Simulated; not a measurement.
# Tl2S5: a trial structure relaxed, part 2 of 3

Where does Tl2S5 go from the start given, structure listed in a database for this formula (P2_12_12_1, No. 19)?

DFT PBE, scalar-relativistic, plane waves, PAW. Earlier steps stand in the parts before.

### 4 Second relaxation

The input, input.yaml:

```yaml
crystal:
  lattice:
    - [6.8825507003, 0.0, 0.0]
    - [0.0, 7.1128902259, 0.0]
    - [0.0, 0.0, 17.0454857756]
  atoms:
    - { symbol: Tl, position: [0.4419238333, 0.174249033, 0.1430899808] }
    - { symbol: Tl, position: [0.9419238333, 0.325750967, 0.8569100192] }
    - { symbol: Tl, position: [0.5580761667, 0.674249033, 0.3569100192] }
    - { symbol: Tl, position: [0.0580761667, 0.825750967, 0.6430899808] }
    - { symbol: Tl, position: [0.2143066728, 0.6123957122, 0.0362822924] }
    - { symbol: Tl, position: [0.7143066728, 0.8876042878, 0.9637177076] }
    - { symbol: Tl, position: [0.7856933272, 0.1123957122, 0.4637177076] }
    - { symbol: Tl, position: [0.2856933272, 0.3876042878, 0.5362822924] }
    - { symbol: S, position: [0.9631605584, 0.7536443661, 0.8269713712] }
    - { symbol: S, position: [0.4631605584, 0.7463556339, 0.1730286288] }
    - { symbol: S, position: [0.0368394416, 0.2536443661, 0.6730286288] }
    - { symbol: S, position: [0.5368394416, 0.2463556339, 0.3269713712] }
    - { symbol: S, position: [0.2463744726, 0.8238560625, 0.855531089] }
    - { symbol: S, position: [0.7463744726, 0.6761439375, 0.144468911] }
    - { symbol: S, position: [0.7536255274, 0.3238560625, 0.644468911] }
    - { symbol: S, position: [0.2536255274, 0.1761439375, 0.355531089] }
    - { symbol: S, position: [0.9143888977, 0.5636129213, 0.4752243045] }
    - { symbol: S, position: [0.4143888977, 0.9363870787, 0.5247756955] }
    - { symbol: S, position: [0.0856111023, 0.0636129213, 0.0247756955] }
    - { symbol: S, position: [0.5856111023, 0.4363870787, 0.9752243045] }
    - { symbol: S, position: [0.0658099065, 0.6131472519, 0.372861511] }
    - { symbol: S, position: [0.5658099065, 0.8868527481, 0.627138489] }
    - { symbol: S, position: [0.9341900935, 0.1131472519, 0.127138489] }
    - { symbol: S, position: [0.4341900935, 0.3868527481, 0.872861511] }
    - { symbol: S, position: [0.0653287903, 0.3671134115, 0.3043331273] }
    - { symbol: S, position: [0.5653287903, 0.1328865885, 0.6956668727] }
    - { symbol: S, position: [0.9346712097, 0.8671134115, 0.1956668727] }
    - { symbol: S, position: [0.4346712097, 0.6328865885, 0.8043331273] }
basis:
  ecutwfc: 420
kpoints:
  mp_grid: { grid: [4, 4, 2] }
hamiltonian:
  xc: pbe
scf:
  occupations: { method: gaussian, width: 0.02 }
output:
  forces: true
  stress: true
  eigenvalues: true
relax:
  adjacent_minimum: "off"
  f_tol: 0.01
  max_steps: 80
  cell: { stress_tol: 0.05 }
```

The run is started by

```bash
> dft run input.yaml --threads 4 --pin off --max-ram 10240MiB --backend cpu --events-out ev --progress --plain --runs-dir out
```

What it wrote:

```text
Warning: RAYON_NUM_THREADS=4 ignored (pool sized by the plan → 4); use --threads N
[... 9 set-up lines as earlier in the session ...]
Crystal: 28 atoms, lattice volume = 834.459 Å³
Basis set: ecut = 420 eV, 16341 PW (Γ), exchange–correlation on 96×96×240 points (8 copies of the dense FFT grid, shifted against one another)
Bands: 140, of which v1, the nominal top of the filled ones, is band 112 counted from 1 (111 counted from 0)
[... 1 set-up line as earlier in the session ...]
Space group: P212121 (ITA 19), of the structure as read, at distance tolerance 9.4e-5 Å
k-points: 18 of 32
[... 8 set-up lines as earlier in the session ...]
SCF iter   1: F=—  HF=-109598.530781 eV  |F-HF|=—  |Δ(HF+E_count)|=         —  Δρ=2.04e-3  dr2=4.28e-2  ethr=1.77e-3  ⟨swp⟩=7.4  Hψ=10703  notcnv=0  defer=40
preconditioner: auto → Resta (q_TF=auto, 2.191 Å⁻¹)  ε∞=4.3  [insulator: Δε(μ)=1.664 eV  Ē_g=10.525 eV  σ=0.020 eV  W_gap=1.00  n_scr=158 (ndim 8)  ℏωp=19.2 eV  f_vac=0.038  D(μ)=0.00/eV (n_scr^D=0)  ε∞_Penn≈4.3]
SCF iter   2: F=—  HF=-109598.523036 eV  |F-HF|=—  |Δ(HF+E_count)|=   7.74e-3  Δρ=1.04e-3  dr2=1.03e-2  ethr=1.91e-5  ⟨swp⟩=2.1  Hψ=3873  notcnv=0  defer=363
SCF iter   3: F=—  HF=-109598.525048 eV  |F-HF|=—  |Δ(HF+E_count)|=   2.01e-3  Δρ=2.56e-4  dr2=1.14e-3  ethr=4.58e-6  ⟨swp⟩=2.0  Hψ=3088  notcnv=0  defer=363
SCF iter   4: F=—  HF=-109598.525311 eV  |F-HF|=—  |Δ(HF+E_count)|=   2.63e-4  Δρ=9.20e-5  dr2=1.49e-4  ethr=5.07e-7  ⟨swp⟩=2.0  Hψ=3958  notcnv=0  defer=363
SCF iter   5: F=—  HF=-109598.525383 eV  |F-HF|=—  |Δ(HF+E_count)|=   7.27e-5  Δρ=3.19e-5  dr2=1.50e-5  ethr=6.67e-8  ⟨swp⟩=2.0  Hψ=3554  notcnv=0  defer=363
SCF iter   6: F=—  HF=-109598.526025 eV  |F-HF|=—  |Δ(HF+E_count)|=   6.42e-4  Δρ=1.26e-5  dr2=2.63e-6  ethr=6.68e-9  ⟨swp⟩=2.0  Hψ=4036  notcnv=0  defer=363
SCF iter   7: F=—  HF=-109598.526026 eV  |F-HF|=—  |Δ(HF+E_count)|=   9.23e-7  Δρ=3.64e-6  dr2=2.13e-7  ethr=1.17e-9  ⟨swp⟩=2.0  Hψ=3862  notcnv=0  defer=363
SCF iter   8: F=-109598.526026 eV  HF=-109598.526026 eV  |F-HF|=6.61e-9  |Δ(HF+E_count)|=   1.72e-7  Δρ=1.47e-6  dr2=3.89e-8  ethr=4.46e-11  ⟨swp⟩=9.6  Hψ=11222  notcnv=0
SCF 1 converged in 8 iterations: F = -109598.526026 eV  dr2 = 3.89e-8
relax step   1: F+E_penalty+E_count = -109598.52602631 eV  Δ(F+E_penalty+E_count) = +0.000e0 eV  max|allowed force component| = 7.623e-3 eV/Å  Δτ_max = 0.0000 Å  P = +0.016 GPa  Ω = 834.459 Å³  (8 SCF iters, dr2 threshold 1.00e-7 eV, accepted)
Initial density: handed on by an earlier stage of this run
Initial wavefunctions: pseudopotential atomic-orbital guess (no wavefunctions were taken with the density)
iter 1 solved again at ethr=4.84e-7 eV; its pass at ethr=3.10e-3 eV (dr2=1.08e-3 eV) is discarded
SCF iter   1: F=—  HF=-109598.525394 eV  |F-HF|=—  |Δ(HF+E_count)|=         —  Δρ=2.41e-6  dr2=5.11e-8  ethr=4.84e-7  ⟨swp⟩=3.1  Hψ=17178  notcnv=0
eigensolver tolerance schedule: the retry pair's looser diagonalisation over-reported the residual by 21207.46 of it (diagonalisation noise at an unbounded share of the residual, at the tolerance the schedule requests for it); recorded, not acted on — ethr = c·dr2/N_el stays at c = 1.0e-1
preconditioner: auto → Resta (q_TF=auto, 2.191 Å⁻¹)  ε∞=4.3  [insulator: Δε(μ)=1.663 eV  Ē_g=10.516 eV  σ=0.020 eV  W_gap=1.00  n_scr=158 (ndim 8)  ℏωp=19.2 eV  f_vac=0.039  D(μ)=0.00/eV (n_scr^D=0)  ε∞_Penn≈4.3]
SCF iter   2: F=—  HF=-109598.526026 eV  |F-HF|=—  |Δ(HF+E_count)|=   6.32e-4  Δρ=1.14e-6  dr2=1.28e-8  ethr=2.28e-11  ⟨swp⟩=3.3  Hψ=6565  notcnv=0
SCF iter   3: F=—  HF=-109598.526026 eV  |F-HF|=—  |Δ(HF+E_count)|=   3.87e-9  Δρ=6.56e-7  dr2=4.99e-9  ethr=5.69e-12  ⟨swp⟩=1.4  Hψ=2586  notcnv=0
SCF iter   4: F=—  HF=-109598.526026 eV  |F-HF|=—  |Δ(HF+E_count)|=   5.47e-9  Δρ=2.03e-7  dr2=8.90e-10  ethr=2.23e-12  ⟨swp⟩=2.0  Hψ=3480  notcnv=0
SCF iter   5: F=-109598.526026 eV  HF=-109598.526026 eV  |F-HF|=2.91e-11  |Δ(HF+E_count)|=  6.98e-10  Δρ=1.86e-7  dr2=2.08e-10  ethr=1.00e-12  ⟨swp⟩=4.1  Hψ=7648  notcnv=0
SCF 2 converged in 5 iterations: F = -109598.526026 eV  dr2 = 2.08e-10
relax step   2: F+E_penalty+E_count = -109598.52602633 eV  Δ(F+E_penalty+E_count) = -2.104e-8 eV  max|allowed force component| = 7.621e-3 eV/Å  Δτ_max = 0.0000 Å  P = +0.016 GPa  Ω = 834.459 Å³  stress off target by 2.45e-2 GPa  SCF on the basis re-selected at this cell (its energy is not comparable with the rows above)  (5 SCF iters)
basis re-selected at this cell: Δ(F+E_penalty+E_count) = -2.104e-8 eV, ΔP = +0.000 GPa vs the last step (what re-selecting the basis moved, of the pressure what is left beyond the Pulay correction that the steps carried, after the strain that the cell walked since its last selection, with what the two solves' SCF thresholds leave and, on support functions, any second-order correction that the steps lacked; it is no measure of the basis error at this ecutwfc). This SCF's stress stands 2.45e-2 GPa from its target on what of the cell is left free (relax.cell.stress_tol is 5.00e-2 GPa) and its largest allowed force component is 7.62e-3 eV/Å (relax.f_tol is 1.00e-2 eV/Å): within both
SCF converged after 5 iterations
Free energy (F): -109598.526026 eV
Harris-Foulkes:  -109598.526026 eV  (|F-HF|=2.91e-11)
Internal energy: -109598.526026 eV  (E = F + TS)
E sigma→0 (E₀):  -109598.526026 eV
Fermi energy:    5.038287 eV
--- Per-component energies (eV) ---
  E_band       = -725.272495
  E_kinetic    = 4771.176514
  E_local      = -12866.275145  (includes V_loc(G=0)·N_el)
  E_nonlocal   = 3118.226767
  E_hartree    = 4688.277315
  E_xc         = -3777.338644
  E_vxc        = -2867.438832  (∫ρ·V_xc dr)
  E_paw        = -93303.529655  (= ΣΔE_a)
  E_vpaw       = -2257.516427  (= ΣTr[D̂ρ^β])
  E_aug_tail   = 0.000298  (compensation charges beyond the density's cutoff)
  E_ewald      = -12229.063476
  E_smearing   = -0.000000  (= −TS)
  E_closure    = -0.000000  (closes the sum)
  Σ components = -109598.526026   (vs F -109598.526026, Δ=0.00e0)
--- Forces (eV/Å), atoms counted from 1 ---
  atom   1  Tl    -0.00004302    -0.00245257     0.00161055
  atom   2  Tl    -0.00004302     0.00245257    -0.00161055
  atom   3  Tl     0.00004302    -0.00245257    -0.00161055
  atom   4  Tl     0.00004302     0.00245257     0.00161055
  atom   5  Tl    -0.00205042     0.00183009    -0.00059504
  atom   6  Tl    -0.00205042    -0.00183009     0.00059504
  atom   7  Tl     0.00205042     0.00183009     0.00059504
  atom   8  Tl     0.00205042    -0.00183009    -0.00059504
  atom   9  S      0.00092247    -0.00329578     0.00010655
  atom  10  S      0.00092247     0.00329578    -0.00010655
  atom  11  S     -0.00092247    -0.00329578    -0.00010655
  atom  12  S     -0.00092247     0.00329578     0.00010655
  atom  13  S     -0.00762100     0.00526185     0.00051994
  atom  14  S     -0.00762100    -0.00526185    -0.00051994
  atom  15  S      0.00762100     0.00526185    -0.00051994
  atom  16  S      0.00762100    -0.00526185     0.00051994
  atom  17  S      0.00097507    -0.00050612     0.00194401
  atom  18  S      0.00097507     0.00050612    -0.00194401
  atom  19  S     -0.00097507    -0.00050612    -0.00194401
  atom  20  S     -0.00097507     0.00050612     0.00194401
  atom  21  S     -0.00176202     0.00592576     0.00124456
  atom  22  S     -0.00176202    -0.00592576    -0.00124456
  atom  23  S      0.00176202     0.00592576    -0.00124456
  atom  24  S      0.00176202    -0.00592576     0.00124456
  atom  25  S     -0.00733200     0.00112578    -0.00686142
  atom  26  S     -0.00733200    -0.00112578     0.00686142
  atom  27  S      0.00733200     0.00112578     0.00686142
  atom  28  S      0.00733200    -0.00112578    -0.00686142
  max |Σ_I F_I| component: 5.20e-18 eV/Å
--- Stress (GPa, compression-positive) ---
        0.010004      -0.000000       0.000000
       -0.000000       0.024479       0.000000
        0.000000       0.000000       0.012792
  P = ⅓ Tr σ = 0.0158 GPa (0.158 kbar)
--- Band table (eV; the first three rows and the last of 18) ---
  k-point 0: bands = ["-11.9313", "-11.9081", "-11.8584", "-11.8344", "-10.5587", "-10.5441", "-10.5283", "-10.5109", "-8.7352", "-8.7031", "-8.6411", "-8.6151", "-6.8977", "-6.8535", "-6.7948", "-6.7372", "-6.3537", "-6.3483", "-6.3241", "-6.3186", "-6.3174", "-6.3166", "-6.3102", "-6.3082", "-6.2963", "-6.2944", "-6.2854", "-6.2844", "-6.2811", "-6.2810", "-6.2624", "-6.2579", "-6.2482", "-6.2475", "-6.2447", "-6.2429", "-6.2426", "-6.2406", "-6.2387", "-6.2383", "-6.2343", "-6.2339", "-6.2329", "-6.2294", "-6.2265", "-6.2250", "-6.2074", "-6.2053", "-6.1909", "-6.1855", "-6.1807", "-6.1804", "-6.1316", "-6.0626", "-6.0385", "-5.9640", "-5.2472", "-5.1461", "-5.1400", "-5.0430", "-1.9359", "-1.8286", "-1.6496", "-1.6215", "-1.5021", "-1.3793", "-1.2816", "-1.1681", "-0.9997", "-0.8149", "-0.7991", "-0.7840", "-0.6548", "-0.5058", "-0.4299", "-0.3873", "-0.2286", "-0.1028", "-0.0263", "-0.0240", "0.2411", "0.3145", "0.5498", "0.5702", "1.0890", "1.1207", "1.1849", "1.3772", "1.4092", "1.4610", "1.6676", "1.6815", "2.3070", "2.3981", "2.4107", "2.5077", "2.5779", "2.7361", "2.7918", "2.9344", "2.9513", "3.0150", "3.1172", "3.1585", "3.6207", "3.6667", "3.6722", "3.6907", "3.8209", "3.8556", "4.0929", "4.1859", "5.9204", "6.2177", "6.2658", "6.3676", "6.5816", "6.5902", "6.5983", "6.8223", "7.0000", "7.1005", "7.1410", "7.1795", "7.3732", "7.3855", "7.4812", "7.5609", "7.6777", "7.7470", "7.7821", "7.9334", "8.0411", "8.0896", "8.1174", "8.1824", "8.1955", "8.1982", "8.3887", "8.4779"]
  k-point 1: bands = ["-11.9216", "-11.9216", "-11.8446", "-11.8446", "-10.5533", "-10.5533", "-10.5177", "-10.5177", "-8.7214", "-8.7214", "-8.6259", "-8.6259", "-6.8807", "-6.8807", "-6.7611", "-6.7611", "-6.3512", "-6.3512", "-6.3224", "-6.3224", "-6.3160", "-6.3160", "-6.3093", "-6.3093", "-6.2955", "-6.2955", "-6.2847", "-6.2847", "-6.2813", "-6.2813", "-6.2589", "-6.2589", "-6.2463", "-6.2463", "-6.2452", "-6.2452", "-6.2410", "-6.2410", "-6.2380", "-6.2380", "-6.2357", "-6.2357", "-6.2304", "-6.2304", "-6.2257", "-6.2257", "-6.2061", "-6.2061", "-6.1879", "-6.1879", "-6.1814", "-6.1814", "-6.1104", "-6.1104", "-5.9887", "-5.9887", "-5.2165", "-5.2165", "-5.0717", "-5.0717", "-1.8835", "-1.8835", "-1.6483", "-1.6483", "-1.4402", "-1.4402", "-1.1810", "-1.1810", "-1.0055", "-1.0055", "-0.6913", "-0.6913", "-0.6517", "-0.6517", "-0.3484", "-0.3484", "-0.1666", "-0.1666", "-0.0723", "-0.0723", "0.3976", "0.3976", "0.4517", "0.4517", "1.0849", "1.0849", "1.2983", "1.2983", "1.4844", "1.4844", "1.6415", "1.6415", "2.3001", "2.3001", "2.5291", "2.5291", "2.6823", "2.6823", "2.8434", "2.8434", "2.9619", "2.9619", "3.0973", "3.0973", "3.6473", "3.6473", "3.6904", "3.6904", "3.9665", "3.9665", "4.0365", "4.0365", "5.9982", "5.9982", "6.3820", "6.3820", "6.6045", "6.6045", "6.7140", "6.7140", "7.0497", "7.0497", "7.2239", "7.2239", "7.3320", "7.3320", "7.5125", "7.5125", "7.6681", "7.6681", "7.7817", "7.7817", "8.0958", "8.0958", "8.1398", "8.1398", "8.2661", "8.2661", "8.4542", "8.4542"]
  k-point 2: bands = ["-11.9154", "-11.8956", "-11.8633", "-11.8434", "-10.5728", "-10.5612", "-10.5230", "-10.5112", "-8.7172", "-8.6937", "-8.6430", "-8.6251", "-6.8990", "-6.8688", "-6.7813", "-6.7390", "-6.3495", "-6.3450", "-6.3255", "-6.3226", "-6.3147", "-6.3136", "-6.3123", "-6.3095", "-6.2983", "-6.2973", "-6.2917", "-6.2898", "-6.2708", "-6.2680", "-6.2663", "-6.2642", "-6.2516", "-6.2501", "-6.2488", "-6.2430", "-6.2411", "-6.2402", "-6.2375", "-6.2374", "-6.2354", "-6.2327", "-6.2315", "-6.2260", "-6.2240", "-6.2219", "-6.2183", "-6.2131", "-6.1863", "-6.1857", "-6.1806", "-6.1743", "-6.1422", "-6.0690", "-6.0440", "-5.9763", "-5.2095", "-5.1352", "-5.1177", "-5.0527", "-1.9908", "-1.9272", "-1.5809", "-1.5517", "-1.5313", "-1.4543", "-1.3758", "-1.3210", "-0.9672", "-0.9310", "-0.7248", "-0.6581", "-0.5973", "-0.5518", "-0.4541", "-0.4360", "-0.2243", "-0.0975", "-0.0601", "0.0206", "0.2769", "0.3428", "0.4520", "0.5350", "1.0498", "1.1231", "1.2993", "1.3830", "1.5270", "1.5999", "1.7322", "1.7582", "2.3755", "2.4358", "2.4536", "2.5602", "2.5896", "2.8414", "2.9158", "2.9389", "2.9905", "3.0279", "3.2249", "3.2578", "3.4738", "3.6190", "3.7202", "3.7907", "3.8781", "3.9645", "4.0457", "4.2066", "6.0339", "6.2548", "6.3333", "6.3349", "6.4360", "6.5027", "6.6777", "6.7002", "6.7238", "6.8813", "7.0422", "7.0468", "7.2404", "7.2847", "7.3866", "7.4360", "7.4739", "7.5871", "7.6378", "7.7517", "7.8151", "7.9709", "8.1828", "8.2405", "8.2530", "8.2737", "8.4274", "8.4334"]
  k-point 17: bands = ["-11.8612", "-11.8612", "-11.8612", "-11.8612", "-10.5586", "-10.5586", "-10.5586", "-10.5586", "-8.7007", "-8.7007", "-8.7007", "-8.7007", "-6.8042", "-6.8042", "-6.8042", "-6.8042", "-6.3322", "-6.3322", "-6.3322", "-6.3322", "-6.3085", "-6.3085", "-6.3085", "-6.3085", "-6.2928", "-6.2928", "-6.2928", "-6.2928", "-6.2743", "-6.2743", "-6.2743", "-6.2743", "-6.2543", "-6.2543", "-6.2543", "-6.2543", "-6.2421", "-6.2421", "-6.2421", "-6.2421", "-6.2329", "-6.2329", "-6.2329", "-6.2329", "-6.2054", "-6.2054", "-6.2054", "-6.2054", "-6.1840", "-6.1840", "-6.1840", "-6.1840", "-6.1448", "-6.1448", "-6.1448", "-6.1448", "-4.9791", "-4.9791", "-4.9791", "-4.9791", "-1.9301", "-1.9301", "-1.9301", "-1.9301", "-1.5938", "-1.5938", "-1.5938", "-1.5938", "-0.6350", "-0.6350", "-0.6350", "-0.6350", "-0.4152", "-0.4152", "-0.4152", "-0.4152", "0.0600", "0.0600", "0.0600", "0.0600", "0.3054", "0.3054", "0.3054", "0.3054", "1.2274", "1.2274", "1.2274", "1.2274", "1.7220", "1.7220", "1.7220", "1.7220", "2.3713", "2.3713", "2.3713", "2.3713", "2.8441", "2.8441", "2.8441", "2.8441", "3.2712", "3.2712", "3.2712", "3.2712", "3.7617", "3.7617", "3.7617", "3.7617", "3.9871", "3.9871", "3.9871", "3.9871", "6.1860", "6.1860", "6.1860", "6.1860", "6.4192", "6.4192", "6.4192", "6.4192", "6.6840", "6.6840", "6.6840", "6.6840", "7.0853", "7.0853", "7.0853", "7.0853", "7.4561", "7.4561", "7.4561", "7.4561", "8.0917", "8.0917", "8.0917", "8.0917", "8.3736", "8.3736", "8.3736", "8.3736"]
--- Relaxed structure (1 steps of the walk, 1 accepted, 1 SCFs on fresh bases) ---
  F+E_penalty+E_count = -109598.52602633 eV   max|allowed force component| = 7.621e-3 eV/Å   (the final SCF, on the basis selected at the relaxed cell)
  cell:  # Å, volume = 834.4588 Å³
    - [6.8825507003, 0.0, 0.0]
    - [0.0, 7.1128902259, 0.0]
    - [0.0, 0.0, 17.0454857756]
  atoms:
    - { symbol: Tl, position: [0.44192383330000007, 0.174249033, 0.14308998080000002] }
    - { symbol: Tl, position: [0.9419238333000002, 0.325750967, 0.8569100192000001] }
    - { symbol: Tl, position: [0.5580761667000002, 0.6742490330000002, 0.35691001920000004] }
    - { symbol: Tl, position: [0.05807616670000001, 0.825750967, 0.6430899808] }
    - { symbol: Tl, position: [0.21430667280000001, 0.6123957122, 0.036282292400000006] }
    - { symbol: Tl, position: [0.7143066728000002, 0.8876042878, 0.9637177076000001] }
    - { symbol: Tl, position: [0.7856933272000001, 0.1123957122, 0.46371770760000003] }
    - { symbol: Tl, position: [0.28569332720000007, 0.38760428780000006, 0.5362822924] }
    - { symbol: S, position: [0.9631605584000001, 0.7536443661, 0.8269713712000001] }
    - { symbol: S, position: [0.46316055840000003, 0.7463556339000001, 0.17302862880000003] }
    - { symbol: S, position: [0.03683944160000001, 0.2536443661, 0.6730286288000001] }
    - { symbol: S, position: [0.5368394416000001, 0.2463556339, 0.3269713712000001] }
    - { symbol: S, position: [0.24637447260000003, 0.8238560625, 0.8555310890000001] }
    - { symbol: S, position: [0.7463744726000001, 0.6761439375, 0.14446891100000003] }
    - { symbol: S, position: [0.7536255274000001, 0.3238560625, 0.6444689110000001] }
    - { symbol: S, position: [0.25362552740000005, 0.1761439375, 0.3555310890000001] }
    - { symbol: S, position: [0.9143888977000001, 0.5636129213, 0.4752243045000001] }
    - { symbol: S, position: [0.41438889770000004, 0.9363870787, 0.5247756955000001] }
    - { symbol: S, position: [0.08561110230000002, 0.0636129213, 0.024775695500000004] }
    - { symbol: S, position: [0.5856111023000001, 0.4363870787, 0.9752243045000001] }
    - { symbol: S, position: [0.06580990650000001, 0.6131472519, 0.37286151100000003] }
    - { symbol: S, position: [0.5658099065000001, 0.8868527481000001, 0.6271384890000001] }
    - { symbol: S, position: [0.9341900935000002, 0.1131472519, 0.12713848900000002] }
    - { symbol: S, position: [0.43419009350000004, 0.3868527481, 0.8728615110000001] }
    - { symbol: S, position: [0.06532879030000001, 0.3671134115, 0.30433312730000006] }
    - { symbol: S, position: [0.5653287903000002, 0.1328865885, 0.6956668727000002] }
    - { symbol: S, position: [0.9346712097000001, 0.8671134115, 0.19566687270000002] }
    - { symbol: S, position: [0.4346712097000001, 0.6328865885, 0.8043331273000001] }
```

Wall time 76 s (4 threads of Intel Xeon 6975P-C (Granite Rapids), shared host); peak memory 3.1 GiB.

The steps of the relaxation:

| step | energy from step 1 (eV/cell) | largest force component (eV/Å) | pressure (GPa) | volume (Å³) |
| --- | --- | --- | --- | --- |
| 1 | 0.0000 | 0.0076 | 0.02 | 834.46 |
| 2 | 0.0000 | 0.0076 | 0.02 | 834.46 |

Step 1 is the start. Step 2 repeats the geometry before it on a plane-wave basis chosen anew for that cell, so its energy need not be comparable with the rows above.

|  | before | after | change |
| --- | --- | --- | --- |
| a (Å) | 6.883 | 6.883 | 0.0 % |
| b (Å) | 7.113 | 7.113 | 0.0 % |
| c (Å) | 17.045 | 17.045 | 0.0 % |
| volume (Å³/atom) | 29.80 | 29.80 | 0.0 % |
| shortest distance (Å) | 2.063 | 2.063 | 0.0 % |
| space group (0.01 Å) | P2_12_12_1 | P2_12_12_1 | same |

The run keeps the 4 symmetry operations of the start, so it could not have lowered the symmetry.

(Continued in part 3 of 3.)
